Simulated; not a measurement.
# EuFe2P2 (I4/mmm): the volume at zero pressure

Where does the pressure of EuFe2P2 (I4/mmm) vanish?

Computed with an electronic-structure code (DFT r²SCAN, scalar-relativistic, plane waves, PAW, unless a step's input says otherwise).

**What is known from experiment.**

The values belong to the tetragonal $\mathrm{ThCr_2Si_2}$-type phase, $I4/mmm$, and come from polycrystals made by solid-state reaction.

Rietveld refinement of powder X-ray data gave $a = 3.8178 \pm 0.0001$ Å and $c = 11.2372 \pm 0.0003$ Å at room temperature [1]. A second refinement gave $a = 3.8152 \pm 0.0002$ Å and $c = 11.2401 \pm 0.0001$ Å [2]. The two differ by about 0.003 Å on each axis, in opposite directions and by more than the quoted errors, so that difference is the fairer measure of the experimental uncertainty. The internal coordinate can be tested through the Eu–P distance, $3.154 \pm 0.002$ Å, the interlayer P–P distance, $3.263 \pm 0.002$ Å, and the P–Fe–P angle, $116.7 \pm 0.1^\circ$ [1]. The P–P contact is far longer than a single bond, so the structure is uncollapsed.

The Eu sublattice orders at 29 K by Arrott plot [1] and at $29.3 \pm 0.4$ K by zero-field muon-spin rotation [2]. An earlier report of 27 K is quoted in [1], which argues that a single magnetization curve fixes the Curie point poorly because the $\mathrm{Eu^{2+}}$ moments are large. The susceptibility also has a kink at 26 K [1], so a simple ferromagnetic model may not describe the ground state fully.

The magnetization at 2 K approaches $6.7\,\mu_B$ per formula unit above about 1 T [1]; this is the value to set beside a calculated ferromagnetic moment. The Curie–Weiss moment, about $8.3\,\mu_B$ [2], is a paramagnetic effective moment and should be compared with the free-ion value of about $7.9\,\mu_B$.

Mössbauer spectra at 5 K give a field of $30.1 \pm 0.1$ T at Eu, directed mainly along $c$, and an isomer shift of $-11.3 \pm 0.1$ mm/s relative to an oxide source at room temperature, which shows divalent Eu [1]. The field at Fe, $0.97 \pm 0.02$ T, is transferred from the Eu sublattice, and no Fe moment was detected [1]. A calculation that yields a sizeable ordered Fe moment therefore conflicts with experiment.

At 297 K the quadrupole interaction, expressed as $\frac{1}{4}e^2qQ_0$, is $-2.32 \pm 0.02$ mm/s for $^{151}\mathrm{Eu}$ and $0.16 \pm 0.01$ mm/s for $^{57}\mathrm{Fe}$ [1]. The factor of one quarter must be kept when field gradients are converted. The iron spectra include a foreign phase, probably $\mathrm{Fe_2P}$, below 5% [1].

Sources

[1] "Magnetic ordering and dense Kondo behaviour in EuFe$_{2}$P$_{2}$" (2010, arXiv:1005.0516)
[2] "Muon-spin rotation and magnetization studies of chemical and hydrostatic pressure effects in EuFe_{2}(As_{1-x}P_{x})_{2}" (2012, arXiv:1205.0212)

The runs below aren't set against these values.

### 1 The starting structure

The structure is tetragonal, space group I4/mmm (No. 139). The conventional cell has a = 3.818 Å, b = 3.818 Å, c = 11.240 Å, α = 90.00°, β = 90.00°, γ = 90.00°. Eu (site symmetry 4/mmm) has 8 P at 3.16 Å and 8 Fe at 3.40 Å as nearest neighbours. Fe (site symmetry -4m2) is surrounded by 4 P at 2.24 Å. P (site symmetry 4mm) is surrounded by 4 Fe at 2.24 Å and 4 Eu at 3.16 Å.

Structure file:

```
CELL_PARAMETERS angstrom
-1.90890 1.90890 5.62005
1.90890 -1.90890 5.62005
1.90890 1.90890 -5.62005
ATOMIC_POSITIONS crystal
Eu 0.00000 0.00000 0.00000
Fe 0.75000 0.25000 0.50000
Fe 0.25000 0.75000 0.50000
P 0.64556 0.64556 0.00000
P 0.35444 0.35444 0.00000
```

The moments start at Eu 7.00; Fe 2.50 μB.

### 2 First run, at the start cell

File input.yaml:

```yaml
crystal:
  lattice:
    - [-1.9089, 1.9089, 5.62005]
    - [1.9089, -1.9089, 5.62005]
    - [1.9089, 1.9089, -5.62005]
  atoms:
    - { symbol: Eu, position: [0.0, 0.0, 0.0], spin: 7.0 }
    - { symbol: Fe, position: [0.75, 0.25, 0.5], spin: 2.5 }
    - { symbol: Fe, position: [0.25, 0.75, 0.5], spin: 2.5 }
    - { symbol: P, position: [0.64555588, 0.64555588, 0.0] }
    - { symbol: P, position: [0.35444412, 0.35444412, 0.0] }
basis:
  ecutwfc: 420
  ecutrho_ratio: 4
kpoints:
  mp_grid: { grid: [8, 8, 8] }
hamiltonian:
  xc: pbe
scf:
  occupations: { method: gaussian, width: 0.05 }
output:
  forces: true
  stress: true
  eigenvalues: true
  populations: true
magnetization:
  spin_polarized: true
relax:
  f_tol: 0.03
  max_steps: 60
  cell: { stress_tol: 0.3 }
```

Started as:

```bash
dft run input.yaml --threads 2 --pin off --max-ram 5120MiB --backend cpu --events-out ev --progress --plain --runs-dir out
```

Standard output:

```text
Warning: RAYON_NUM_THREADS=2 ignored (pool sized by the plan → 2); use --threads N
basis.fft_grid_basis auto: the FFT boxes are laid along the combinations [[1, 0, 1], [0, 1, 1], [0, 0, 1]] of the cell's own vectors, 3.818, 3.818 and 6.235 Å long. The dense box has 27×27×45 points. Along the cell's own vectors, as sized, it would have 45×45×45, 2.78 times as many. Of the 16 symmetry operations that the crystal satisfies within crystal.symmetry.tolerance (time reversal apart; of a slab, those that keep its plane) the dense box along the cell's own vectors carries 16, and the one as laid loses 12 of those. basis.fft_grid_basis: typed keeps the cell's own vectors: state it where this run's energies or levels are differenced outside the engine with another run's, or held beside a run that keeps those vectors.
Eu: projections on atomic orbitals take those of the free atom [Kr 4d10] 4f7 5s2 5p6 5d0 6s2, of charge +0.00 (hamiltonian.pseudopotentials.projection_atoms); the dataset's partial waves leave at most 1.0e-3 of an orbital's norm unspanned inside its sphere
Engine: dft, aarch64-unknown-linux-gnu
Pseudopotentials: kind: paw
Pseudopotential: Eu, paw, valence charge 17, recommended cutoff 420 eV (normal), Eu.paw
Pseudopotential: Fe, paw, valence charge 16, recommended cutoff 420 eV (normal), Fe.paw
Pseudopotential: P, paw, valence charge 5, recommended cutoff 420 eV (normal), P.paw
Functional definition: PBE
  parameter kappa = 0.804
  parameter beta = 0.06672455060314922
  exchange = pbe_x(kappa = kappa, mu = beta*pi^2/3)
  correlation = pbe_c(beta = beta)
Crystal: 5 atoms, lattice volume = 81.916 Å³
Basis set: ecut = 420 eV, 1615 PW (Γ), FFT grids on a1+a3, a2+a3, a3, exchange–correlation on 54×54×90 points (8 copies of the dense FFT grid, shifted against one another)
Bands: 43, of which v1, the nominal top of the filled ones, is band 30 counted from 1 (29 counted from 0)
Symmetry: 16 space group operations
Space group: I4/mmm (ITA 139), of the structure as read, at distance tolerance 4.3e-5 Å
Magnetic group: BNS 139.531 (UNI 1191), of the structure as read, at distance tolerance 4.3e-5 Å
k-points: 59 of 512
Non-local potential: Eu, projectors of the file, l = 0: 3, l = 1: 2, l = 2: 2, l = 3: 3
Non-local potential: Fe, projectors of the file, l = 0: 3, l = 1: 2, l = 2: 3, l = 3: 1
Non-local potential: P, projectors of the file, l = 0: 2, l = 1: 2, l = 2: 2
PAW form: soft (Blöchl's): semilocal exchange-correlation on the pseudo side does not see the compensation charge
PAW one-centre angular grid: Eu, 590 points (default); XC on 64 Gauss nodes
PAW one-centre angular grid: Fe, 590 points (default); XC on 64 Gauss nodes
PAW one-centre angular grid: P, 110 points (default); XC on 64 Gauss nodes
Initial density: superposition of atomic densities (chi_scale 0.1, normalization cell)
Starting moments: Σ|m| = 12 μB on 3 of 5 sites
Initial wavefunctions: pseudopotential atomic-orbital guess
Functional: x = pbe(κ = 0.804, μ = 0.2195149727645171), c = pbe(β = 0.06672455060314922)
SCF iter   1: F=—  HF=-19240.566836 eV  |F-HF|=—  |Δ(HF+E_count)|=         —  Δρ=3.71e-2 (↑3.71e-2 ↓3.29e-2)  dr2=2.34e0  dr2_m=2.81e-1  M=10.988 μB ∫|m|=11.279 μB  β_m=0.30  ethr=3.10e-3  ⟨swp⟩=6.6  Hψ=20672  notcnv=0  defer=1
Mixer restart at iter 1: flushing history
preconditioner: auto → Kerker (q_TF=auto, 2.583 Å⁻¹)  [metal: Δε(μ)=0.006 eV  Ē_g=9.350 eV  σ=0.050 eV  W_gap=0.06  n_scr=32 (ndim 8)  ℏωp=26.3 eV  f_vac=0.000  D(μ)=9.62/eV (n_scr^D=120)]
spin=Collinear: Kerker preconditioning applied to the charge; magnetization (m = ρ↑ − ρ↓) channel mixes plain (no charge-response kernel on spin).
SCF iter   2: F=—  HF=-19240.214473 eV  |F-HF|=—  |Δ(HF+E_count)|=   3.52e-1  Δρ=2.00e-2 (↑1.78e-2 ↓2.00e-2)  dr2=1.30e0  dr2_m=1.48e-1  M=10.793 μB ∫|m|=11.131 μB  β_m=0.38  ethr=3.10e-3  ⟨swp⟩=2.3  Hψ=8280  notcnv=0  defer=342
SCF iter   3: F=—  HF=-19241.226082 eV  |F-HF|=—  |Δ(HF+E_count)|=    1.01e0  Δρ=2.05e-2 (↑1.34e-2 ↓2.05e-2)  dr2=1.37e0  dr2_m=1.32e-1  M=10.550 μB ∫|m|=10.937 μB  β_m=0.44  ethr=2.21e-3  ⟨swp⟩=2.0  Hψ=6280  notcnv=0  defer=345
SCF iter   4: F=—  HF=-19242.360001 eV  |F-HF|=—  |Δ(HF+E_count)|=    1.13e0  Δρ=1.73e-2 (↑1.19e-2 ↓1.73e-2)  dr2=7.25e-1  dr2_m=1.25e-1  M=10.146 μB ∫|m|=10.585 μB  β_m=0.22  ethr=2.21e-3  ⟨swp⟩=2.7  Hψ=7355  notcnv=0  defer=364
SCF iter   5: F=—  HF=-19242.567574 eV  |F-HF|=—  |Δ(HF+E_count)|=   2.08e-1  Δρ=1.89e-2 (↑1.89e-2 ↓8.64e-3)  dr2=2.66e-1  dr2_m=1.05e-1  M=9.920 μB ∫|m|=10.361 μB  β_m=0.67  ethr=1.23e-3  ⟨swp⟩=2.2  Hψ=7477  notcnv=0  defer=364
SCF iter   6: F=—  HF=-19243.783069 eV  |F-HF|=—  |Δ(HF+E_count)|=         —  Δρ=7.50e-2 (↑7.50e-2 ↓6.28e-2)  dr2=1.87e-1  dr2_m=3.51e0  M=7.335 μB ∫|m|=7.746 μB  β_m=1.00  ethr=4.51e-4  ⟨swp⟩=3.2  Hψ=10050  notcnv=0  defer=368
Mixer restart at iter 6: flushing history
SCF iter   7: F=—  HF=-19243.370756 eV  |F-HF|=—  |Δ(HF+E_count)|=   4.12e-1  Δρ=3.20e-2 (↑8.71e-3 ↓3.20e-2)  dr2=8.22e-1  dr2_m=2.03e-1  M=6.915 μB ∫|m|=7.180 μB  β_m=0.80  ethr=8.47e-5  ⟨swp⟩=3.8  Hψ=13208  notcnv=0  defer=397
SCF iter   8: F=—  HF=-19243.545970 eV  |F-HF|=—  |Δ(HF+E_count)|=   1.75e-1  Δρ=3.10e-2 (↑3.10e-2 ↓1.32e-2)  dr2=9.98e-1  dr2_m=7.28e-2  M=6.902 μB ∫|m|=7.142 μB  β_m=0.64  ethr=8.47e-5  ⟨swp⟩=4.8  Hψ=15593  notcnv=0  defer=388
SCF iter   9: F=—  HF=-19243.328146 eV  |F-HF|=—  |Δ(HF+E_count)|=   2.18e-1  Δρ=1.22e-2 (↑3.03e-3 ↓1.22e-2)  dr2=9.06e-2  dr2_m=4.20e-2  M=6.832 μB ∫|m|=7.072 μB  β_m=0.81  ethr=8.47e-5  ⟨swp⟩=4.0  Hψ=13644  notcnv=0  defer=413
SCF iter  10: F=—  HF=-19243.325376 eV  |F-HF|=—  |Δ(HF+E_count)|=   2.77e-3  Δρ=4.95e-3 (↑4.95e-3 ↓1.89e-3)  dr2=2.30e-2  dr2_m=2.91e-3  M=6.773 μB ∫|m|=7.094 μB  β_m=0.58  ethr=8.47e-5  ⟨swp⟩=3.5  Hψ=10890  notcnv=0  defer=400
SCF iter  11: F=—  HF=-19243.316647 eV  |F-HF|=—  |Δ(HF+E_count)|=   8.73e-3  Δρ=1.16e-3 (↑1.14e-3 ↓1.16e-3)  dr2=3.13e-3  dr2_m=2.40e-5  M=6.763 μB ∫|m|=7.121 μB  β_m=0.79  ethr=3.89e-5  ⟨swp⟩=2.5  Hψ=8901  notcnv=0  defer=394
SCF iter  12: F=—  HF=-19243.318243 eV  |F-HF|=—  |Δ(HF+E_count)|=   1.60e-3  Δρ=7.07e-4 (↑7.07e-4 ↓3.03e-4)  dr2=1.01e-3  dr2_m=3.90e-5  M=6.768 μB ∫|m|=7.129 μB  β_m=0.88  ethr=5.30e-6  ⟨swp⟩=2.1  Hψ=7119  notcnv=0  defer=394
SCF iter  13: F=—  HF=-19243.318274 eV  |F-HF|=—  |Δ(HF+E_count)|=   3.09e-5  Δρ=1.41e-4 (↑1.41e-4 ↓8.33e-5)  dr2=6.73e-5  dr2_m=2.57e-6  M=6.765 μB ∫|m|=7.133 μB  β_m=0.94  ethr=1.72e-6  ⟨swp⟩=2.1  Hψ=6526  notcnv=0  defer=394
SCF iter  14: F=—  HF=-19243.317357 eV  |F-HF|=—  |Δ(HF+E_count)|=   9.17e-4  Δρ=3.33e-5 (↑3.33e-5 ↓2.86e-5)  dr2=4.69e-6  dr2_m=1.37e-7  M=6.765 μB ∫|m|=7.133 μB  β_m=0.97  ethr=1.14e-7  ⟨swp⟩=2.0  Hψ=7379  notcnv=0  defer=394
SCF iter  15: F=—  HF=-19243.317356 eV  |F-HF|=—  |Δ(HF+E_count)|=   2.00e-7  Δρ=1.72e-5 (↑1.72e-5 ↓1.18e-5)  dr2=8.18e-7  dr2_m=3.55e-8  M=6.766 μB ∫|m|=7.133 μB  β_m=0.99  ethr=7.94e-9  ⟨swp⟩=2.0  Hψ=7808  notcnv=0  defer=394
SCF iter  16: F=—  HF=-19243.317357 eV  |F-HF|=—  |Δ(HF+E_count)|=   5.30e-7  Δρ=1.47e-5 (↑1.47e-5 ↓9.20e-6)  dr2=5.28e-7  dr2_m=1.43e-8  M=6.766 μB ∫|m|=7.133 μB  β_m=0.99  ethr=1.39e-9  ⟨swp⟩=2.1  Hψ=7405  notcnv=0  defer=394
SCF iter  17: F=—  HF=-19243.317357 eV  |F-HF|=—  |Δ(HF+E_count)|=   1.81e-8  Δρ=2.83e-6 (↑2.83e-6 ↓9.52e-7)  dr2=7.75e-9  dr2_m=1.75e-9  M=6.766 μB ∫|m|=7.133 μB  β_m=1.00  ethr=8.94e-10  ⟨swp⟩=2.0  Hψ=7498  notcnv=0  defer=394
SCF iter  18: F=-19243.317357 eV  HF=-19243.317357 eV  |F-HF|=8.68e-8  |Δ(HF+E_count)|=   6.44e-9  Δρ=7.82e-6 (↑7.82e-6 ↓2.38e-6)  dr2=8.48e-8  dr2_m=1.02e-8  M=6.766 μB ∫|m|=7.133 μB  ethr=1.31e-11  ⟨swp⟩=10.5  Hψ=23231  notcnv=0
SCF 1 converged in 18 iterations: F = -19243.317357 eV  dr2 = 8.48e-8
relax step   1: F+E_penalty+E_count = -19243.31735685 eV  Δ(F+E_penalty+E_count) = +0.000e0 eV  max|allowed force component| = 9.181e-1 eV/Å  Δτ_max = 0.0000 Å  P = -6.848 GPa  Ω = 81.916 Å³  (18 SCF iters, dr2 threshold 1.00e-7 eV, accepted)
[... 21 lines left out ...]
relax step   2: F+E_penalty+E_count = -19243.43708906 eV  Δ(F+E_penalty+E_count) = -1.197e-1 eV  max|allowed force component| = 5.562e-1 eV/Å  Δτ_max = 0.0142 Å  P = -2.290 GPa  Ω = 77.732 Å³  energy of the carried Pulay correction = +1.738e-3 eV  (11 SCF iters, dr2 threshold 5.00e-7 eV, accepted)
[... 18 lines left out ...]
relax step   3: F+E_penalty+E_count = -19243.45962003 eV  Δ(F+E_penalty+E_count) = -2.253e-2 eV  max|allowed force component| = 2.047e-1 eV/Å  Δτ_max = 0.0392 Å  P = +0.038 GPa  Ω = 76.797 Å³  energy of the carried Pulay correction = +2.138e-3 eV  (11 SCF iters, dr2 threshold 5.00e-7 eV, accepted)
[... 15 lines left out ...]
relax step   4: F+E_penalty+E_count = -19243.46320378 eV  Δ(F+E_penalty+E_count) = -3.584e-3 eV  max|allowed force component| = 9.030e-3 eV/Å  Δτ_max = 0.0173 Å  P = +0.113 GPa  Ω = 76.391 Å³  energy of the carried Pulay correction = +2.314e-3 eV  (9 SCF iters, dr2 threshold 5.00e-7 eV, accepted)
[... 18 lines left out ...]
relax step   5: F+E_penalty+E_count = -19243.46123683 eV  Δ(F+E_penalty+E_count) = +1.967e-3 eV  max|allowed force component| = 9.400e-3 eV/Å  Δτ_max = 0.0000 Å  P = +0.110 GPa  Ω = 76.391 Å³  stress off target by 1.70e-1 GPa  SCF on the basis re-selected at this cell (its energy is not comparable with the rows above)  (12 SCF iters)
basis re-selected at this cell: Δ(F+E_penalty+E_count) = +1.967e-3 eV, ΔP = -0.003 GPa vs the last step (what re-selecting the basis moved, of the pressure what is left beyond the Pulay correction that the steps carried, after the strain that the cell walked since its last selection, with what the two solves' SCF thresholds leave and, on support functions, any second-order correction that the steps lacked; it is no measure of the basis error at this ecutwfc). The dense FFT grid was sized anew with the basis: this SCF ran on 27×27×40 points, the steps before it on 27×27×45, so part of this shift can come from that change (see relax.cell in the input reference). This SCF's stress stands 1.70e-1 GPa from its target on what of the cell is left free (relax.cell.stress_tol is 3.00e-1 GPa) and its largest allowed force component is 9.40e-3 eV/Å (relax.f_tol is 3.00e-2 eV/Å): within both
SCF converged after 12 iterations
Magnetization: 6.7924 μB (32.8962 up, 26.1038 down)
Absolute magnetization: 7.0705 μB (∫|ρ↑−ρ↓|, with the PAW one-centre terms)
Spin contamination: 0.1745 ħ² per cell (⟨S²⟩ above its minimum at these occupations)
Per-site moments (μB) at R_I (Å): [(6.657217183692095, 1.279422329664504), (-0.04165623859434134, 0.9054171897506132), (-0.04165623859434122, 0.9054171897506132), (-0.01769695128517574, 0.9054171897506132), (-0.017696951285176548, 0.9054171897506138)]
Free energy (F): -19243.461237 eV
Harris-Foulkes:  -19243.461237 eV  (|F-HF|=2.18e-11)
Internal energy: -19243.456084 eV  (E = F + TS)
E sigma→0 (E₀):  -19243.458660 eV
Entropy (-TS):   -0.005153 eV (-1.031 meV/atom)
Fermi energy:    14.935873 eV
--- Per-component energies (eV) ---
  E_band       = -407.224832
  E_kinetic    = 1221.683101
  E_local      = -7658.517042  (includes V_loc(G=0)·N_el)
  E_nonlocal   = 955.495730
  E_hartree    = 3268.936196
  E_xc         = -546.945761
  E_vxc        = -642.634597  (∫ρ·V_xc dr)
  E_paw        = -10249.436952  (= ΣΔE_a)
  E_vpaw       = -821.126079  (= ΣTr[D̂ρ^β])
  E_aug_tail   = 0.001731  (compensation charges beyond the density's cutoff)
  E_ewald      = -6234.673087
  E_smearing   = -0.005153  (= −TS)
  E_closure    = -0.000000  (closes the sum)
  Σ components = -19243.461237   (vs F -19243.461237, Δ=0.00e0)
--- Forces (eV/Å), atoms counted from 1 ---
  atom   1  Eu     0.00000000     0.00000000    -0.00000000
  atom   2  Fe    -0.00000000    -0.00000000     0.00000000
  atom   3  Fe     0.00000000     0.00000000    -0.00000000
  atom   4  P     -0.00000000    -0.00000000    -0.00940031
  atom   5  P      0.00000000     0.00000000     0.00940031
  max |Σ_I F_I| component: 1.73e-18 eV/Å
--- Stress (GPa, compression-positive) ---
        0.170438       0.000000       0.000000
        0.000000       0.170438      -0.000000
        0.000000       0.000000      -0.011766
  P = ⅓ Tr σ = 0.1097 GPa (1.097 kbar)
--- Band table (eV; the first three rows and the last of 118) ---
  k-point 0 ↑: bands = ["-71.7835", "-71.7601", "-38.0256", "-38.0256", "-37.9106", "-37.9106", "-37.7286", "-37.7018", "-26.2222", "-4.9938", "-4.8786", "-4.8786", "1.9918", "4.5931", "8.6485", "10.9004", "10.9004", "10.9274", "11.5110", "11.5110", "11.9521", "13.7002", "14.0573", "14.3505", "14.4583", "14.4583", "14.5290", "14.5452", "14.6279", "14.6279", "14.6418", "14.6418", "14.8022", "14.8356", "15.5375", "17.6651", "17.6651", "18.5405", "19.1782", "19.5084", "19.7423", "19.9763", "20.3767"]
[... 3 lines left out ...]
--- Relaxed structure (4 steps of the walk, 4 accepted, 1 SCFs on fresh bases) ---
  F+E_penalty+E_count = -19243.46123683 eV   max|allowed force component| = 9.400e-3 eV/Å   (the final SCF, on the basis selected at the relaxed cell)
  cell:  # Å, volume = 76.3912 Å³
    - [-1.9022009264950277, 1.9022009264950277, 5.2780136124313355]
    - [1.9022009264950277, -1.9022009264950277, 5.2780136124313355]
    - [1.9022009264950277, 1.9022009264950277, -5.2780136124313355]
  atoms:
    - { symbol: Eu, position: [-4.9386705840035095e-19, -4.9386705840035095e-19, -4.0356853567755993e-35] }
    - { symbol: Fe, position: [0.75, 0.25000000000000006, 0.5] }
    - { symbol: Fe, position: [0.25000000000000006, 0.75, 0.5] }
    - { symbol: P, position: [0.6462498219736951, 0.6462498219736951, -4.384411203822345e-35] }
    - { symbol: P, position: [0.35375017802630515, 0.35375017802630515, -1.9134481990793297e-35] }
--- Löwdin populations: 5 sites ---
  site symbol       q [e]    m [muB]
     0     Eu     17.2114     6.9246
     1     Fe     15.7132    -0.0419
     2     Fe     15.7132    -0.0419
     3      P      4.9069    -0.0343
     4      P      4.9069    -0.0343
  spilling = 0.009296 (of n_electrons = 59.000000)
```

Run time: 3 min. Hardware: 2 threads of Arm Neoverse N1, shared host; peak memory 0.62 GiB.

How the relaxation went:

| step | energy from step 1 (meV/atom) | largest force component (eV/Å) | pressure (GPa) | volume (Å³/atom) |
| --- | --- | --- | --- | --- |
| 1 | 0.0 | 0.918 | -6.85 | 16.383 |
| 2 | -23.9 | 0.556 | -2.29 | 15.546 |
| 3 | -28.5 | 0.205 | 0.04 | 15.359 |
| 4 | -29.2 | 0.009 | 0.11 | 15.278 |
| 5 | -28.8 | 0.009 | 0.11 | 15.278 |

Step 1 is the start. Step 5 repeats the geometry before it on a plane-wave basis chosen anew for the final cell, which shifts the energy by +0.4 meV/atom.

Result: volume 15.278 Å³/atom, pressure 0.11 GPa, no gap, moments in the atoms' spheres Eu 6.66 μB.

(Continued in part 2 of 3.)
